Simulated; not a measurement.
# GeF (doublet): PBE, BLYP, r2SCAN, B97M-V, PBE0, B3LYP, wB97M-V, B2PLYP over vertical spin and charge gaps, def2-QZVPP

How well do these functionals follow the top wave-function level for GeF (doublet) over vertical spin and charge gaps?

Method: def2-QZVPP, all electrons in the functionals, frozen cores in the correlation of double hybrids and RPA; program: unnamed code, Gaussian basis.

Plan: PBE, BLYP, r2SCAN, B97M-V, PBE0, B3LYP, wB97M-V, B2PLYP, at charge 0, doublet; charge 0, quartet; charge 1, singlet; charge 1, triplet.

8 further runs of the same task are left out: 1 that didn't finish, 7 set aside as unsound or not needed.

**1. The geometry**

The geometry is a PBE0/def2-TZVP stationary point (not a proven minimum). No spin-orbit coupling is included. The filled d shell of Ge may be among the frozen orbitals whatever the setting's name suggests; the logs give the count.

2 atoms, charge 0, spin multiplicity 2.

Atoms are counted from 1 here; the program's logs count them from 0.

Bond lengths: Ge1–F2 1.756 Å.

No dispersion term is added; B97M-V, wB97M-V hold VV10 nonlocal correlation. B3LYP takes the VWN-RPA correlation.

The geometry shown and the zero of energy belong to the point charge 0, doublet. The yardstick, RCCSD(T), and other wave-function levels (R restricted, U unrestricted, valence and pair active spaces) come from earlier runs.

**2. PBE, charge 0, doublet**

The input, in.yaml:

```yaml
crystal:
  periodic: [false, false, false]
  atoms:
    - {symbol: Ge, position_ang: [0.000000, 0.000000, 0.000000]}
    - {symbol: F, position_ang: [0.000000, 0.000000, 1.755700]}
basis:
  gaussian: {orbitals: "def2-QZVPP.json"}
magnetization: {spin_polarized: true, initial_magnetization: 1}
hamiltonian: {xc: {name: PBE}}
output: {orbitals: {seedname: orbitals}}
```

On the command line:

```sh
dft run in.yaml --threads 1 --pin off --events-out ev --progress --plain --max-ram 2393MiB
```

Output (excerpt; [...] marks lines left out):

```text
Functional definition: PBE
  name "PBE"
  cite "Perdew, Burke & Ernzerhof, Phys. Rev. Lett. 77, 3865 (1996) doi:10.1103/PhysRevLett.77.3865"
  parent pbe
[...]
688 factors; their error is unknown
[...]
mean field -59226.44988752 eV, -2176.5318882368 hartree, gradient 1.9e-5 eV, S^2 0.752675; 1 other end points of the search recorded, 0 dependent functions left out
reference -59226.44991936 eV, -2176.5318894067 hartree; 21, 20 occupied and 125, 126 virtual orbitals, 688 factors
Total energy: -59226.44991936 eV, -2176.5318894067 hartree
```

It took 5 s on 1 thread of Arm Neoverse V1, shared host.

From the report: ⟨S²⟩ of the determinant 0.753 (pure doublet: 0.75).

**3. PBE, charge 0, quartet**

Changes to in.yaml since step 2:

```diff
@@ -7,3 +7,3 @@
   gaussian: {orbitals: "def2-QZVPP.json"}
-magnetization: {spin_polarized: true, initial_magnetization: 1}
+magnetization: {spin_polarized: true, initial_magnetization: 3}
 hamiltonian: {xc: {name: PBE}}
```

Launched as before.

Output (excerpt; [...] marks lines left out):

```text
Functional definition: PBE
  name "PBE"
  cite "Perdew, Burke & Ernzerhof, Phys. Rev. Lett. 77, 3865 (1996) doi:10.1103/PhysRevLett.77.3865"
  parent pbe
[...]
688 factors; their error is unknown
[...]
mean field -59222.24809218 eV, -2176.3774751062 hartree, gradient 2.8e-5 eV, S^2 3.751730; 0 other end points of the search recorded, 0 dependent functions left out
reference -59222.24812649 eV, -2176.3774763669 hartree; 22, 19 occupied and 124, 127 virtual orbitals, 688 factors
Total energy: -59222.24812649 eV, -2176.3774763669 hartree
```

It took 3.6 s on 1 thread of Arm Neoverse V1, shared host.

From the report: ⟨S²⟩ of the determinant 3.752 (pure quartet: 3.75).

From charge 0, doublet: +4.202 eV.

**4. PBE, charge 1, singlet**

Changes to in.yaml since step 3:

```diff
@@ -7,3 +7,3 @@
   gaussian: {orbitals: "def2-QZVPP.json"}
-magnetization: {spin_polarized: true, initial_magnetization: 3}
+total_charge: 1
 hamiltonian: {xc: {name: PBE}}
```

Launched as before.

Output (excerpt; [...] marks lines left out):

```text
Functional definition: PBE
  name "PBE"
  cite "Perdew, Burke & Ernzerhof, Phys. Rev. Lett. 77, 3865 (1996) doi:10.1103/PhysRevLett.77.3865"
  parent pbe
[...]
688 factors; their error is unknown
[...]
mean field -59218.96396676 eV, -2176.2567857229 hartree, gradient 2.8e-5 eV, S^2 0.000000; 0 other end points of the search recorded, 0 dependent functions left out
reference -59218.96399660 eV, -2176.2567868196 hartree; 20, 20 occupied and 126, 126 virtual orbitals, 688 factors
Total energy: -59218.96399660 eV, -2176.2567868196 hartree
```

It took 2 s on 1 thread of Arm Neoverse V1, shared host.

From charge 0, doublet: +7.486 eV.

**5. PBE, charge 1, triplet**

Changes to in.yaml since step 4:

```diff
@@ -8,2 +8,3 @@
 total_charge: 1
+magnetization: {spin_polarized: true, initial_magnetization: 2}
 hamiltonian: {xc: {name: PBE}}
```

The command is unchanged.

Output (excerpt; [...] marks lines left out):

```text
Functional definition: PBE
  name "PBE"
  cite "Perdew, Burke & Ernzerhof, Phys. Rev. Lett. 77, 3865 (1996) doi:10.1103/PhysRevLett.77.3865"
  parent pbe
[...]
688 factors; their error is unknown
[...]
mean field -59214.01606992 eV, -2176.0749538677 hartree, gradient 2.9e-5 eV, S^2 2.002813; 4 other end points of the search recorded, 0 dependent functions left out
reference -59214.01610733 eV, -2176.0749552427 hartree; 21, 19 occupied and 125, 127 virtual orbitals, 688 factors
Total energy: -59214.01610733 eV, -2176.0749552427 hartree
```

Run time: 15 s. Hardware: 1 thread of Arm Neoverse V1, shared host.

From the report: ⟨S²⟩ of the determinant 2.003 (pure triplet: 2.00).

From charge 0, doublet: +12.434 eV.

**6. BLYP, charge 0, doublet**

The input, in.yaml:

```yaml
crystal:
  periodic: [false, false, false]
  atoms:
    - {symbol: Ge, position_ang: [0.000000, 0.000000, 0.000000]}
    - {symbol: F, position_ang: [0.000000, 0.000000, 1.755700]}
basis:
  gaussian: {orbitals: "def2-QZVPP.json"}
magnetization: {spin_polarized: true, initial_magnetization: 1}
hamiltonian: {xc: {name: BLYP}}
```

Same command.

Output (excerpt; [...] marks lines left out):

```text
Functional definition: BLYP
  name "BLYP"
  cite "Becke, Phys. Rev. A 38, 3098 (1988) doi:10.1103/PhysRevA.38.3098"
  cite "Lee, Yang & Parr, Phys. Rev. B 37, 785 (1988) doi:10.1103/PhysRevB.37.785"
[...]
688 factors; their error is unknown
[...]
mean field -59239.27141540 eV, -2177.0030706956 hartree, gradient 1.6e-5 eV, S^2 0.751837; 1 other end points of the search recorded, 0 dependent functions left out
reference -59239.27164624 eV, -2177.0030791788 hartree; 21, 20 occupied and 125, 126 virtual orbitals, 688 factors
Total energy: -59239.27164624 eV, -2177.0030791788 hartree
```

Wall time 4.9 s (1 thread of Arm Neoverse V1, shared host).

From the report: ⟨S²⟩ of the determinant 0.752 (pure doublet: 0.75).

**7. BLYP, charge 0, quartet**

Changes to in.yaml since step 6:

```diff
@@ -7,3 +7,3 @@
   gaussian: {orbitals: "def2-QZVPP.json"}
-magnetization: {spin_polarized: true, initial_magnetization: 1}
+magnetization: {spin_polarized: true, initial_magnetization: 3}
 hamiltonian: {xc: {name: BLYP}}
```

Same command.

Output (excerpt; [...] marks lines left out):

```text
Functional definition: BLYP
  name "BLYP"
  cite "Becke, Phys. Rev. A 38, 3098 (1988) doi:10.1103/PhysRevA.38.3098"
  cite "Lee, Yang & Parr, Phys. Rev. B 37, 785 (1988) doi:10.1103/PhysRevB.37.785"
[...]
688 factors; their error is unknown
[...]
mean field -59234.75941278 eV, -2176.8372576577 hartree, gradient 2.3e-5 eV, S^2 3.751738; 3 other end points of the search recorded, 0 dependent functions left out
reference -59234.75964881 eV, -2176.8372663317 hartree; 22, 19 occupied and 124, 127 virtual orbitals, 688 factors
Total energy: -59234.75964881 eV, -2176.8372663317 hartree
```

It took 7.5 s on 1 thread of Arm Neoverse V1, shared host.

From the report: ⟨S²⟩ of the determinant 3.752 (pure quartet: 3.75).

From charge 0, doublet: +4.512 eV.

**8. BLYP, charge 1, singlet**

Changes to in.yaml since step 7:

```diff
@@ -7,3 +7,3 @@
   gaussian: {orbitals: "def2-QZVPP.json"}
-magnetization: {spin_polarized: true, initial_magnetization: 3}
+total_charge: 1
 hamiltonian: {xc: {name: BLYP}}
```

Launched as before.

Output (excerpt; [...] marks lines left out):

```text
Functional definition: BLYP
  name "BLYP"
  cite "Becke, Phys. Rev. A 38, 3098 (1988) doi:10.1103/PhysRevA.38.3098"
  cite "Lee, Yang & Parr, Phys. Rev. B 37, 785 (1988) doi:10.1103/PhysRevB.37.785"
[...]
688 factors; their error is unknown
[...]
mean field -59231.91679291 eV, -2176.7327933044 hartree, gradient 3.0e-5 eV, S^2 0.000000; 0 other end points of the search recorded, 0 dependent functions left out
reference -59231.91702357 eV, -2176.7328017809 hartree; 20, 20 occupied and 126, 126 virtual orbitals, 688 factors
Total energy: -59231.91702357 eV, -2176.7328017809 hartree
```

It took 2.2 s on 1 thread of Arm Neoverse V1, shared host.

From charge 0, doublet: +7.355 eV.

**9. BLYP, charge 1, triplet**

Changes to in.yaml since step 8:

```diff
@@ -8,2 +8,3 @@
 total_charge: 1
+magnetization: {spin_polarized: true, initial_magnetization: 2}
 hamiltonian: {xc: {name: BLYP}}
```

The command is unchanged.

Output (excerpt; [...] marks lines left out):

```text
Functional definition: BLYP
  name "BLYP"
  cite "Becke, Phys. Rev. A 38, 3098 (1988) doi:10.1103/PhysRevA.38.3098"
  cite "Lee, Yang & Parr, Phys. Rev. B 37, 785 (1988) doi:10.1103/PhysRevB.37.785"
[...]
688 factors; their error is unknown
[...]
mean field -59226.79607229 eV, -2176.5446102924 hartree, gradient 2.8e-5 eV, S^2 2.002505; 6 other end points of the search recorded, 0 dependent functions left out
reference -59226.79631648 eV, -2176.5446192663 hartree; 21, 19 occupied and 125, 127 virtual orbitals, 688 factors
Total energy: -59226.79631648 eV, -2176.5446192663 hartree
```

Run time: 16 s. Hardware: 1 thread of Arm Neoverse V1, shared host.

From the report: ⟨S²⟩ of the determinant 2.003 (pure triplet: 2.00).

From charge 0, doublet: +12.475 eV.

**10. r2SCAN, charge 0, doublet**

The input, in.yaml:

```yaml
crystal:
  periodic: [false, false, false]
  atoms:
    - {symbol: Ge, position_ang: [0.000000, 0.000000, 0.000000]}
    - {symbol: F, position_ang: [0.000000, 0.000000, 1.755700]}
basis:
  gaussian: {orbitals: "def2-QZVPP.json"}
magnetization: {spin_polarized: true, initial_magnetization: 1}
hamiltonian: {xc: {name: r2SCAN}}
```

The command is unchanged.

Output (excerpt; [...] marks lines left out):

```text
Functional definition: r2SCAN
  name "r2SCAN"
  cite "Furness, Kaplan, Ning, Perdew & Sun, J. Phys. Chem. Lett. 11, 8208 (2020) doi:10.1021/acs.jpclett.0c02405"
  cite "Furness, Kaplan, Ning, Perdew & Sun, J. Phys. Chem. Lett. 11, 9248 (2020) doi:10.1021/acs.jpclett.0c03077"
  parent r2scan
[...]
688 factors; their error is unknown
[...]
mean field -59235.92692959 eV, -2176.8801631089 hartree, gradient 4.5e-5 eV, S^2 0.756574; 3 other end points of the search recorded, 0 dependent functions left out
reference -59235.92694243 eV, -2176.8801635809 hartree; 21, 20 occupied and 125, 126 virtual orbitals, 688 factors
Total energy: -59235.92694243 eV, -2176.8801635809 hartree
```

Wall time 13 s (1 thread of Arm Neoverse V1, shared host).

From the report: ⟨S²⟩ of the determinant 0.757 (pure doublet: 0.75).

**11. r2SCAN, charge 0, quartet**

Changes to in.yaml since step 10:

```diff
@@ -7,3 +7,3 @@
   gaussian: {orbitals: "def2-QZVPP.json"}
-magnetization: {spin_polarized: true, initial_magnetization: 1}
+magnetization: {spin_polarized: true, initial_magnetization: 3}
 hamiltonian: {xc: {name: r2SCAN}}
```

Launched as before.

Output (excerpt; [...] marks lines left out):

```text
Functional definition: r2SCAN
  name "r2SCAN"
  cite "Furness, Kaplan, Ning, Perdew & Sun, J. Phys. Chem. Lett. 11, 8208 (2020) doi:10.1021/acs.jpclett.0c02405"
  cite "Furness, Kaplan, Ning, Perdew & Sun, J. Phys. Chem. Lett. 11, 9248 (2020) doi:10.1021/acs.jpclett.0c03077"
  parent r2scan
[...]
688 factors; their error is unknown
[...]
mean field -59232.04284700 eV, -2176.7374257067 hartree, gradient 3.0e-5 eV, S^2 3.753635; 0 other end points of the search recorded, 0 dependent functions left out
reference -59232.04286057 eV, -2176.7374262055 hartree; 22, 19 occupied and 124, 127 virtual orbitals, 688 factors
Total energy: -59232.04286057 eV, -2176.7374262055 hartree
```

It took 9 s on 1 thread of Arm Neoverse V1, shared host.

From the report: ⟨S²⟩ of the determinant 3.754 (pure quartet: 3.75).

From charge 0, doublet: +3.884 eV.

**12. r2SCAN, charge 1, singlet**

Changes to in.yaml since step 11:

```diff
@@ -7,3 +7,3 @@
   gaussian: {orbitals: "def2-QZVPP.json"}
-magnetization: {spin_polarized: true, initial_magnetization: 3}
+total_charge: 1
 hamiltonian: {xc: {name: r2SCAN}}
```

The command is unchanged.

Output (excerpt; [...] marks lines left out):

```text
Functional definition: r2SCAN
  name "r2SCAN"
  cite "Furness, Kaplan, Ning, Perdew & Sun, J. Phys. Chem. Lett. 11, 8208 (2020) doi:10.1021/acs.jpclett.0c02405"
  cite "Furness, Kaplan, Ning, Perdew & Sun, J. Phys. Chem. Lett. 11, 9248 (2020) doi:10.1021/acs.jpclett.0c03077"
  parent r2scan
[...]
688 factors; their error is unknown
[...]
mean field -59228.23477033 eV, -2176.5974814703 hartree, gradient 2.8e-5 eV, S^2 0.000000; 0 other end points of the search recorded, 0 dependent functions left out
reference -59228.23477919 eV, -2176.5974817958 hartree; 20, 20 occupied and 126, 126 virtual orbitals, 688 factors
Total energy: -59228.23477919 eV, -2176.5974817958 hartree
```

Run time: 4 s. Hardware: 1 thread of Arm Neoverse V1, shared host.

From charge 0, doublet: +7.692 eV.

**13. r2SCAN, charge 1, triplet**

Changes to in.yaml since step 12:

```diff
@@ -8,2 +8,3 @@
 total_charge: 1
+magnetization: {spin_polarized: true, initial_magnetization: 2}
 hamiltonian: {xc: {name: r2SCAN}}
```

Launched as before.

Output (excerpt; [...] marks lines left out):

```text
Functional definition: r2SCAN
  name "r2SCAN"
  cite "Furness, Kaplan, Ning, Perdew & Sun, J. Phys. Chem. Lett. 11, 8208 (2020) doi:10.1021/acs.jpclett.0c02405"
  cite "Furness, Kaplan, Ning, Perdew & Sun, J. Phys. Chem. Lett. 11, 9248 (2020) doi:10.1021/acs.jpclett.0c03077"
  parent r2scan
[...]
688 factors; their error is unknown
[...]
mean field -59223.52805890 eV, -2176.4245130156 hartree, gradient 3.1e-5 eV, S^2 2.006324; 6 other end points of the search recorded, 0 dependent functions left out
reference -59223.52807286 eV, -2176.4245135285 hartree; 21, 19 occupied and 125, 127 virtual orbitals, 688 factors
Total energy: -59223.52807286 eV, -2176.4245135285 hartree
```

Run time: 35 s. Hardware: 1 thread of Arm Neoverse V1, shared host; peak memory 0.27 GiB.

From the report: ⟨S²⟩ of the determinant 2.006 (pure triplet: 2.00).

From charge 0, doublet: +12.399 eV.

(Part 1 of 3 ends here.)
